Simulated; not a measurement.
# HgTe: random displacements

This session takes HgTe and sets out to compute energies and forces of randomly disturbed cells.

Computed with an electronic-structure code (DFT LDA, scalar-relativistic, plane waves, PAW, unless a step's input says otherwise).

1 further run of the same task is left out (set aside as unsound or not needed). Runs told in other sessions of the task aren't counted.

## Step 1: The system as given

The structure is trigonal, space group P3_121 (No. 152). The conventional cell has a = 4.655 Å, b = 4.655 Å, c = 10.423 Å, α = 90.00°, β = 90.00°, γ = 120.00°. Hg (site symmetry 2) has 2 Te at 2.72 Å in its first shell of neighbours. Te (site symmetry 2) has 2 Hg at 2.72 Å in its first shell of neighbours.

Coordinates:

```
Hg Te
1.0
     4.65544    0.00000    0.00000
    -2.32772    4.03173    0.00000
     0.00000    0.00000   10.42319
Hg Te
3 3
Direct
  0.31614 0.31614 0.00000
  0.00000 0.68386 0.66667
  0.68386 0.00000 0.33333
  0.48557 0.48557 0.50000
  0.00000 0.51443 0.16667
  0.51443 0.00000 0.83333
```

It goes back to an entry of the Materials Project, which need not be the stable form.

No relaxation comes first: the listed cell is the starting point.

## Step 2: Zero of energy

Reference values: F = -61049.1941 eV; pressure -3.22 GPa; largest force 0.122 eV/Å; gap on the mesh 0.57 eV. It was computed beforehand with the settings of the runs below.

## Step 3: Next: random displacements

All atoms are moved at random with no net shift, in some cells together with a random strain.

## Step 4: rms move = 0.187 Å

Contents of input.yaml:

```yaml
crystal:
  lattice:
    - [4.681016052, -0.0488281188, -0.0607917204]
    - [-2.3827944173, 4.1114893771, 0.0711641951]
    - [-0.1361082753, 0.105398017, 10.9946273184]
  atoms:
    - { symbol: Hg, position: [0.3253011379, 0.3017138029, -0.0030653527] }
    - { symbol: Hg, position: [0.0184396039, 0.6535181894, 0.6715393519] }
    - { symbol: Hg, position: [0.682163045, 0.0148862827, 0.3376745141] }
    - { symbol: Te, position: [0.4488875329, 0.4659446509, 0.4855912559] }
    - { symbol: Te, position: [-0.0040773662, 0.504784146, 0.1573832844] }
    - { symbol: Te, position: [0.5292860465, 0.0591529281, 0.8508769464] }
basis:
  ecutwfc: 420
kpoints:
  mp_grid: { grid: [12, 12, 4] }
hamiltonian:
  xc: lda
scf:
  occupations: { method: gaussian, width: 0.05 }
output:
  forces: true
  stress: true
  eigenvalues: true
```

The run is started by

```console
$ dft run input.yaml --threads 2 --pin off --max-ram 5120MiB --backend cpu --events-out ev --progress --plain --runs-dir out
```

The program printed, cut to the lines that bear on the results:

```text
Warning: RAYON_NUM_THREADS=2 ignored (pool sized by the plan → 2); use --threads N
[...]
Pseudopotentials: kind: paw
Pseudopotential: Hg, paw, valence charge 20, recommended cutoff 420 eV (normal), Hg.paw
Pseudopotential: Te, paw, valence charge 16, recommended cutoff 420 eV (normal), Te.paw
Functional definition: SPW92
[...]
Crystal: 6 atoms, lattice volume = 210.269 Å³
Basis set: ecut = 420 eV, 4105 PW (Γ)
Bands: 65, of which v1, the nominal top of the filled ones, is band 54 counted from 1 (53 counted from 0)
Symmetry: 1 space group operations
Space group: P1 (ITA 1), of the structure as read, at distance tolerance 5.9e-5 Å
k-points: 292 of 576 (time reversal used)
[...]
SCF iter   1: F=—  HF=-61048.283885 eV  |F-HF|=—  |Δ(HF+E_count)|=         —  Δρ=4.09e-3  dr2=2.64e-2  ethr=1.77e-3  ⟨swp⟩=6.3  Hψ=73900  notcnv=0  defer=227
[...]
SCF iter   8: F=-61048.277149 eV  HF=-61048.277149 eV  |F-HF|=5.82e-8  |Δ(HF+E_count)|=   1.58e-8  Δρ=2.62e-6  dr2=7.01e-8  ethr=9.26e-11  ⟨swp⟩=10.0  Hψ=78677  notcnv=0
[...]
SCF converged after 8 iterations
Free energy (F): -61048.277149 eV
[...]
E sigma→0 (E₀):  -61048.277142 eV
Entropy (-TS):   -0.000014 eV (-0.002 meV/atom)
Fermi energy:    7.745891 eV
[...]
--- Forces (eV/Å), atoms counted from 1 ---
  atom   1  Hg    -1.73319293     1.02334822     1.80617837
  atom   2  Hg    -0.19496791     0.00609888    -0.15190191
  atom   3  Hg     0.03812756     0.10049047    -0.18483453
  atom   4  Te     0.37830102     0.47753915     0.45815211
  atom   5  Te     0.38395222    -0.44775448    -0.07863009
  atom   6  Te     1.12777747    -1.15972884    -1.84898537
[...]
--- Stress (GPa, compression-positive) ---
       -3.590579      -1.256320      -1.390558
       -1.256320      -3.984970       0.694650
       -1.390558       0.694650      -5.128826
  P = ⅓ Tr σ = -4.2348 GPa (-42.348 kbar)
--- Band table (eV; the first three rows and the last of 292) ---
[...]
```

Wall time 2.4 min (2 threads of Intel Xeon at 2.70GHz, shared host); peak memory 2.4 GiB.

## Step 5: Point rms move = 0.066 Å

Contents of input.yaml:

```yaml
crystal:
  lattice:
    - [4.5629907832, 0.0378785727, -0.198587175]
    - [-2.2486915854, 3.8329465006, 0.2714826945]
    - [-0.4446223552, 0.4451589804, 10.5197354543]
  atoms:
    - { symbol: Hg, position: [0.3177915423, 0.3228133104, -0.0021330631] }
    - { symbol: Hg, position: [-0.0049708638, 0.6919529068, 0.6610770208] }
    - { symbol: Hg, position: [0.684268943, 0.0107620832, 0.3351504048] }
    - { symbol: Te, position: [0.4908507121, 0.4934754215, 0.4986190671] }
    - { symbol: Te, position: [-0.0012992776, 0.497885657, 0.1691303388] }
    - { symbol: Te, position: [0.513358944, -0.0168893789, 0.8381562315] }
basis:
  ecutwfc: 420
kpoints:
  mp_grid: { grid: [12, 12, 4] }
hamiltonian:
  xc: lda
scf:
  occupations: { method: gaussian, width: 0.05 }
output:
  forces: true
  stress: true
  eigenvalues: true
```

The run is started by

```console
$ dft run input.yaml --threads 2 --pin off --max-ram 5120MiB --backend cpu --events-out ev --progress --plain --runs-dir out
```

The program printed, cut to the lines that bear on the results:

```text
Warning: RAYON_NUM_THREADS=2 ignored (pool sized by the plan → 2); use --threads N
[...]
[... 4 set-up lines as earlier in the session ...]
[...]
Crystal: 6 atoms, lattice volume = 184.187 Å³
Basis set: ecut = 420 eV, 3611 PW (Γ)
Bands: 65, of which v1, the nominal top of the filled ones, is band 54 counted from 1 (53 counted from 0)
[... 1 set-up line as earlier in the session ...]
Space group: P1 (ITA 1), of the structure as read, at distance tolerance 5.7e-5 Å
k-points: 292 of 576 (time reversal used)
[...]
SCF iter   1: F=—  HF=-61048.881058 eV  |F-HF|=—  |Δ(HF+E_count)|=         —  Δρ=4.33e-3  dr2=1.99e-2  ethr=1.77e-3  ⟨swp⟩=6.5  Hψ=74709  notcnv=0  defer=307
[...]
SCF iter   7: F=-61048.875614 eV  HF=-61048.875614 eV  |F-HF|=1.96e-8  |Δ(HF+E_count)|=   1.35e-7  Δρ=4.80e-6  dr2=7.75e-8  ethr=9.26e-11  ⟨swp⟩=8.8  Hψ=92872  notcnv=0
[...]
SCF converged after 7 iterations
Free energy (F): -61048.875614 eV
[...]
E sigma→0 (E₀):  -61048.875614 eV
Entropy (-TS):   -0.000000 eV (-0.000 meV/atom)
Fermi energy:    9.787009 eV
[...]
--- Forces (eV/Å), atoms counted from 1 ---
  atom   1  Hg     0.20433301    -0.03000315     0.02429542
  atom   2  Hg     0.71223797     0.34404274     0.76000494
  atom   3  Hg    -0.25221453    -0.12335176     0.07537715
  atom   4  Te    -0.49021942    -1.43164525     0.53699707
  atom   5  Te     0.16112646     1.19405158    -1.49560368
  atom   6  Te    -0.33525397     0.04690032     0.09891704
[...]
--- Stress (GPa, compression-positive) ---
       -1.616187       0.769828       1.468298
        0.769828       3.356708      -4.590699
        1.468298      -4.590699       0.833923
  P = ⅓ Tr σ = 0.8581 GPa (8.581 kbar)
--- Band table (eV; the first three rows and the last of 292) ---
[...]
```

It took 2.1 min on 2 threads of Intel Xeon at 2.70GHz, shared host; peak memory 2.1 GiB.

## Step 6: rms move = 0.395 Å

Contents of input.yaml:

```yaml
crystal:
  lattice:
    - [4.6554375016, 0.0, 0.0]
    - [-2.3277187508, 4.0317271421, 0.0]
    - [0.0, 0.0, 10.42318864]
  atoms:
    - { symbol: Hg, position: [0.2898824915, 0.28260521, -0.0082378672] }
    - { symbol: Hg, position: [-0.0502560573, 0.753333943, 0.6517051541] }
    - { symbol: Hg, position: [0.6895205885, 0.0469154801, 0.3475441123] }
    - { symbol: Te, position: [0.4501154536, 0.3600886433, 0.5282451087] }
    - { symbol: Te, position: [0.0553628554, 0.5841046858, 0.1489272582] }
    - { symbol: Te, position: [0.5653746683, -0.027047962, 0.8318162339] }
basis:
  ecutwfc: 420
kpoints:
  mp_grid: { grid: [12, 12, 4] }
hamiltonian:
  xc: lda
scf:
  occupations: { method: gaussian, width: 0.05 }
output:
  forces: true
  stress: true
  eigenvalues: true
```

The run is started by

```console
$ dft run input.yaml --threads 2 --pin off --max-ram 5120MiB --backend cpu --events-out ev --progress --plain --runs-dir out
```

The program printed, cut to the lines that bear on the results:

```text
Warning: RAYON_NUM_THREADS=2 ignored (pool sized by the plan → 2); use --threads N
[...]
[... 4 set-up lines as earlier in the session ...]
[...]
Crystal: 6 atoms, lattice volume = 195.638 Å³
Basis set: ecut = 420 eV, 3809 PW (Γ)
Bands: 65, of which v1, the nominal top of the filled ones, is band 54 counted from 1 (53 counted from 0)
[... 1 set-up line as earlier in the session ...]
Space group: P1 (ITA 1), of the structure as read, at distance tolerance 5.8e-5 Å
k-points: 292 of 576 (time reversal used)
[...]
SCF iter   1: F=—  HF=-61047.857954 eV  |F-HF|=—  |Δ(HF+E_count)|=         —  Δρ=4.54e-3  dr2=3.22e-2  ethr=1.77e-3  ⟨swp⟩=6.3  Hψ=74133  notcnv=0  defer=281
[...]
SCF iter   7: F=-61047.848873 eV  HF=-61047.848873 eV  |F-HF|=7.28e-12  |Δ(HF+E_count)|=   1.67e-8  Δρ=2.96e-6  dr2=1.35e-8  ethr=9.26e-11  ⟨swp⟩=11.2  Hψ=89598  notcnv=0
[...]
SCF converged after 7 iterations
Free energy (F): -61047.848873 eV
[...]
E sigma→0 (E₀):  -61047.847687 eV
Entropy (-TS):   -0.002372 eV (-0.395 meV/atom)
Fermi energy:    8.706079 eV
[...]
--- Forces (eV/Å), atoms counted from 1 ---
  atom   1  Hg     0.46622696     0.01816732    -0.24614653
  atom   2  Hg     1.82381661     1.33559275     1.62767218
  atom   3  Hg    -0.14194889    -0.00084393    -0.46040863
  atom   4  Te    -1.28627154    -0.77036840    -1.66815649
  atom   5  Te     0.04707014    -0.35563905     0.58641758
  atom   6  Te    -0.90888232    -0.22691199     0.16062159
[...]
--- Stress (GPa, compression-positive) ---
       -3.449170       1.355339       0.757564
        1.355339      -3.554113       1.395400
        0.757564       1.395400      -2.981970
  P = ⅓ Tr σ = -3.3284 GPa (-33.284 kbar)
--- Band table (eV; the first three rows and the last of 292) ---
[...]
```

It took 2.1 min on 2 threads of Intel Xeon at 2.70GHz, shared host; peak memory 2.2 GiB.

## Step 7: At rms move = 0.041 Å

Contents of input.yaml:

```yaml
crystal:
  lattice:
    - [4.6554375016, 0.0, 0.0]
    - [-2.3277187508, 4.0317271421, 0.0]
    - [0.0, 0.0, 10.42318864]
  atoms:
    - { symbol: Hg, position: [0.3178572882, 0.3111613618, -0.0017928183] }
    - { symbol: Hg, position: [-0.0018981823, 0.675468098, 0.6660173855] }
    - { symbol: Hg, position: [0.6920218666, 0.0064503047, 0.3357549473] }
    - { symbol: Te, position: [0.4822256235, 0.4900631269, 0.4969030233] }
    - { symbol: Te, position: [0.0031100176, 0.5218164189, 0.165550258] }
    - { symbol: Te, position: [0.5066833865, -0.0049593103, 0.8375672043] }
basis:
  ecutwfc: 420
kpoints:
  mp_grid: { grid: [12, 12, 4] }
hamiltonian:
  xc: lda
scf:
  occupations: { method: gaussian, width: 0.05 }
output:
  forces: true
  stress: true
  eigenvalues: true
```

The run is started by

```console
$ dft run input.yaml --threads 2 --pin off --max-ram 5120MiB --backend cpu --events-out ev --progress --plain --runs-dir out
```

The program printed, cut to the lines that bear on the results:

```text
[...]
SCF converged after 7 iterations
Free energy (F): -61049.166106 eV
[...]
E sigma→0 (E₀):  -61049.166106 eV
Fermi energy:    9.034045 eV
[...]
--- Forces (eV/Å), atoms counted from 1 ---
  atom   1  Hg    -0.35469218     0.26228948     0.38829341
  atom   2  Hg    -0.03268599    -0.02362547    -0.01073833
  atom   3  Hg    -0.05162208     0.24837189    -0.24705115
  atom   4  Te     0.14594718    -0.01416869     0.24410854
  atom   5  Te     0.17854058    -0.30821202    -0.00677431
  atom   6  Te     0.11450752    -0.16464196    -0.36783966
[...]
--- Stress (GPa, compression-positive) ---
       -3.128156      -0.264747      -0.316803
       -0.264748      -2.891837       0.038639
       -0.316803       0.038639      -3.454092
  P = ⅓ Tr σ = -3.1580 GPa (-31.580 kbar)
--- Band table (eV; the first three rows and the last of 292) ---
[...]
```

Wall time 2.2 min (2 threads of Intel Xeon at 2.70GHz, shared host); peak memory 2.2 GiB.

## Step 8: Changing settings: chi_scale 0.3

input.yaml, as its differences from that of step 7:

```diff
@@ -20,5 +20,6 @@
   occupations: { method: gaussian, width: 0.05 }
+  initial_density: { chi_scale: 0.3 }
 output:
   forces: true
+  eigenvalues: true
   stress: true
-  eigenvalues: true
```

The run is started by

```console
$ dft run input.yaml --threads 2 --pin off --max-ram 5120MiB --backend cpu --events-out ev --progress --plain --runs-dir out
```

The program printed, cut to the lines that bear on the results:

```text
Warning: RAYON_NUM_THREADS=2 ignored (pool sized by the plan → 2); use --threads N
[...]
[... 4 set-up lines as earlier in the session ...]
[...]
Crystal: 6 atoms, lattice volume = 195.638 Å³
Basis set: ecut = 420 eV, 3809 PW (Γ)
Bands: 65, of which v1, the nominal top of the filled ones, is band 54 counted from 1 (53 counted from 0)
[... 2 set-up lines as earlier in the session ...]
k-points: 292 of 576 (time reversal used)
[...]
SCF iter   1: F=—  HF=-61049.342338 eV  |F-HF|=—  |Δ(HF+E_count)|=         —  Δρ=1.86e-2  dr2=4.74e-1  ethr=3.10e-3  ⟨swp⟩=6.5  Hψ=68585  notcnv=0  defer=86
[...]
SCF iter   8: F=-61049.166106 eV  HF=-61049.166106 eV  |F-HF|=2.38e-8  |Δ(HF+E_count)|=   3.75e-8  Δρ=3.41e-6  dr2=4.35e-8  ethr=9.26e-11  ⟨swp⟩=10.1  Hψ=83412  notcnv=0
[...]
SCF converged after 8 iterations
Free energy (F): -61049.166106 eV
[...]
E sigma→0 (E₀):  -61049.166106 eV
Fermi energy:    9.034031 eV
[...]
--- Forces (eV/Å), atoms counted from 1 ---
  atom   1  Hg    -0.35469018     0.26229156     0.38833455
  atom   2  Hg    -0.03268257    -0.02363016    -0.01074706
  atom   3  Hg    -0.05162115     0.24836920    -0.24708420
  atom   4  Te     0.14594238    -0.01416664     0.24411227
  atom   5  Te     0.17854020    -0.30821238    -0.00676375
  atom   6  Te     0.11451255    -0.16464100    -0.36785295
[...]
--- Stress (GPa, compression-positive) ---
       -3.128143      -0.264753      -0.316800
       -0.264753      -2.891780       0.038636
       -0.316799       0.038636      -3.454070
  P = ⅓ Tr σ = -3.1580 GPa (-31.580 kbar)
--- Band table (eV; the first three rows and the last of 292) ---
[...]
```

Run time: 2 min. Hardware: 2 threads of Intel Xeon at 2.70GHz, shared host; peak memory 2.2 GiB.

```
    run     ending  energy change  pressure (GPa)  gap (eV)  force (eV/Å)  cycles     time
 step 7  converged              0            -3.2      0.56          0.59       7  2.2 min
variant  converged   0.0 meV/atom            -3.2      0.56          0.59       8    2 min
```

The changed start doesn't alter the result here (within 0.5 meV/atom). Cost: 8 SCF cycles against 7.

## Step 9: rms move = 0.154 Å

Contents of input.yaml:

```yaml
crystal:
  lattice:
    - [4.6554375016, 0.0, 0.0]
    - [-2.3277187508, 4.0317271421, 0.0]
    - [0.0, 0.0, 10.42318864]
  atoms:
    - { symbol: Hg, position: [0.3185229249, 0.3146886539, 0.0034947677] }
    - { symbol: Hg, position: [0.0086548871, 0.6496492592, 0.6620985552] }
    - { symbol: Hg, position: [0.6881479379, 0.0255629569, 0.3367345021] }
    - { symbol: Te, position: [0.4531264081, 0.5067999067, 0.5123247743] }
    - { symbol: Te, position: [0.0182897239, 0.5160957849, 0.1538788935] }
    - { symbol: Te, position: [0.5132581181, -0.0127965616, 0.8314685072] }
basis:
  ecutwfc: 420
kpoints:
  mp_grid: { grid: [12, 12, 4] }
hamiltonian:
  xc: lda
scf:
  occupations: { method: gaussian, width: 0.05 }
output:
  forces: true
  stress: true
  eigenvalues: true
  write_density: true
  write_potential: true
  elf: true
  volumetric_format: npy
```

The run is started by

```console
$ dft run input.yaml --threads 2 --pin off --max-ram 5120MiB --backend cpu --events-out ev --progress --plain --runs-dir out
```

The program printed, cut to the lines that bear on the results:

```text
Warning: RAYON_NUM_THREADS=2 ignored (pool sized by the plan → 2); use --threads N
[...]
[... 4 set-up lines as earlier in the session ...]
[...]
Crystal: 6 atoms, lattice volume = 195.638 Å³
Basis set: ecut = 420 eV, 3809 PW (Γ)
Bands: 65, of which v1, the nominal top of the filled ones, is band 54 counted from 1 (53 counted from 0)
[... 2 set-up lines as earlier in the session ...]
k-points: 292 of 576 (time reversal used)
[...]
SCF iter   1: F=—  HF=-61048.997439 eV  |F-HF|=—  |Δ(HF+E_count)|=         —  Δρ=4.20e-3  dr2=1.85e-2  ethr=1.77e-3  ⟨swp⟩=6.5  Hψ=74185  notcnv=0  defer=288
[...]
SCF iter   7: F=-61048.991920 eV  HF=-61048.991920 eV  |F-HF|=1.87e-8  |Δ(HF+E_count)|=   8.45e-8  Δρ=5.07e-6  dr2=8.45e-8  ethr=9.26e-11  ⟨swp⟩=13.7  Hψ=153475  notcnv=0
[...]
SCF converged after 7 iterations
Free energy (F): -61048.991920 eV
[...]
E sigma→0 (E₀):  -61048.991920 eV
Fermi energy:    8.948037 eV
[...]
--- Forces (eV/Å), atoms counted from 1 ---
  atom   1  Hg     0.99503073    -0.52180270    -0.91551829
  atom   2  Hg    -0.43734923    -0.05614466     0.07020654
  atom   3  Hg    -0.00549076    -0.06404976    -0.03478832
  atom   4  Te     0.57421116     0.11420248    -0.45860447
  atom   5  Te    -0.83637148     0.17987179     0.98271366
  atom   6  Te    -0.29002601     0.34793131     0.35599428
[...]
--- Stress (GPa, compression-positive) ---
       -2.245844      -0.673677      -0.788337
       -0.673677      -3.338345       1.443519
       -0.788337       1.443519      -3.102681
  P = ⅓ Tr σ = -2.8956 GPa (-28.956 kbar)
--- Band table (eV; the first three rows and the last of 292) ---
[...]
```

It took 2.8 min on 2 threads of Intel Xeon at 2.70GHz, shared host; peak memory 2.2 GiB.

Density in a lattice plane of the grid's cell (edges 4.66 and 10.42 Å, at 0.009 of the third edge), which holds Hg and Te.

Ten even steps from '0' (0.02 e/Å³) to '9' (16.65 e/Å³):
```
0000000000
0000000000
0000000000
0000000000
0000000000
0000015510
0000027720
0000002200
0000000000
0000000000
0000000000
0000000000
0000000000
0000000000
0000000000
0000142000
0000395000
0000021000
0000000000
0000000000
```
Columns run along the first of these edges and rows up along the second, over one cell in 10 and 20 even steps from the bottom left corner. Atoms in the plane (fractional): Hg at (0.65, 0.66), Te at (0.52, 0.15).

ELF in the same plane.

Ten even steps from '0' (0.02) to '9' (0.69):
```
2332100001
1110000000
0000001110
0011123331
0001245543
1001367764
2001469964
1011356653
0022233431
0122211210
0111000000
1222100000
2333210000
2333566400
1247778950
0167414892
0266100793
1257525881
2346778831
3443444201
```
Columns run along the first of these edges and rows up along the second, over one cell in 10 and 20 even steps from the bottom left corner. Atoms in the plane (fractional): Hg at (0.65, 0.66), Te at (0.52, 0.15).

Both are smooth fields of the valence electrons: close to the nuclei they are not physical.

Maxima of ELF outside the ion cores: 0.78 beside Te, off the lines to its neighbours, 1.4 Å from Te; 0.63 on the Te–Hg line, 1.2 Å from Te.

## Step 10: All points together

All points in order; energies are free energies above the reference cell:

```
rms move (Å)  ΔE (meV/atom)  largest force (eV/Å)  shortest distance (Å)  pressure (GPa)  gap on the mesh (eV)
       0.000            0.0                  0.12                   2.72            -3.2                  0.57
       0.041            4.7                  0.59                   2.65            -3.2                  0.56
       0.066           53.1                  1.92                   2.50             0.9                  0.30
       0.154           33.7                  1.45                   2.57            -2.9                  0.37
       0.187          152.8                  2.70                   2.48            -4.2                  0.16
       0.395          224.2                  2.79                   2.48            -3.3                  0.00
```

Where the gap reads zero, the mesh chosen for the insulator is on the coarse side.

## Step 11: Outcome

```
                                       quantity                                     value
                                 costliest cell  224.2 meV/atom at an rms move of 0.395 Å
step 8, run with chi_scale 0.3 (against step 7)                              0.0 meV/atom
```

The cost runs from 4.7 to 224.2 meV/atom. Energy over the square of the rms move lies between 1.4 and 12.2 eV/Å² per atom; a harmonic solid under isotropic random moves would keep it roughly constant, while strain and close contacts change it. The gap on the mesh, 0.57 eV at the start, reads zero at rms move = 0.395. Spin-orbit coupling is left out, which matters for the bands of Hg, Te.
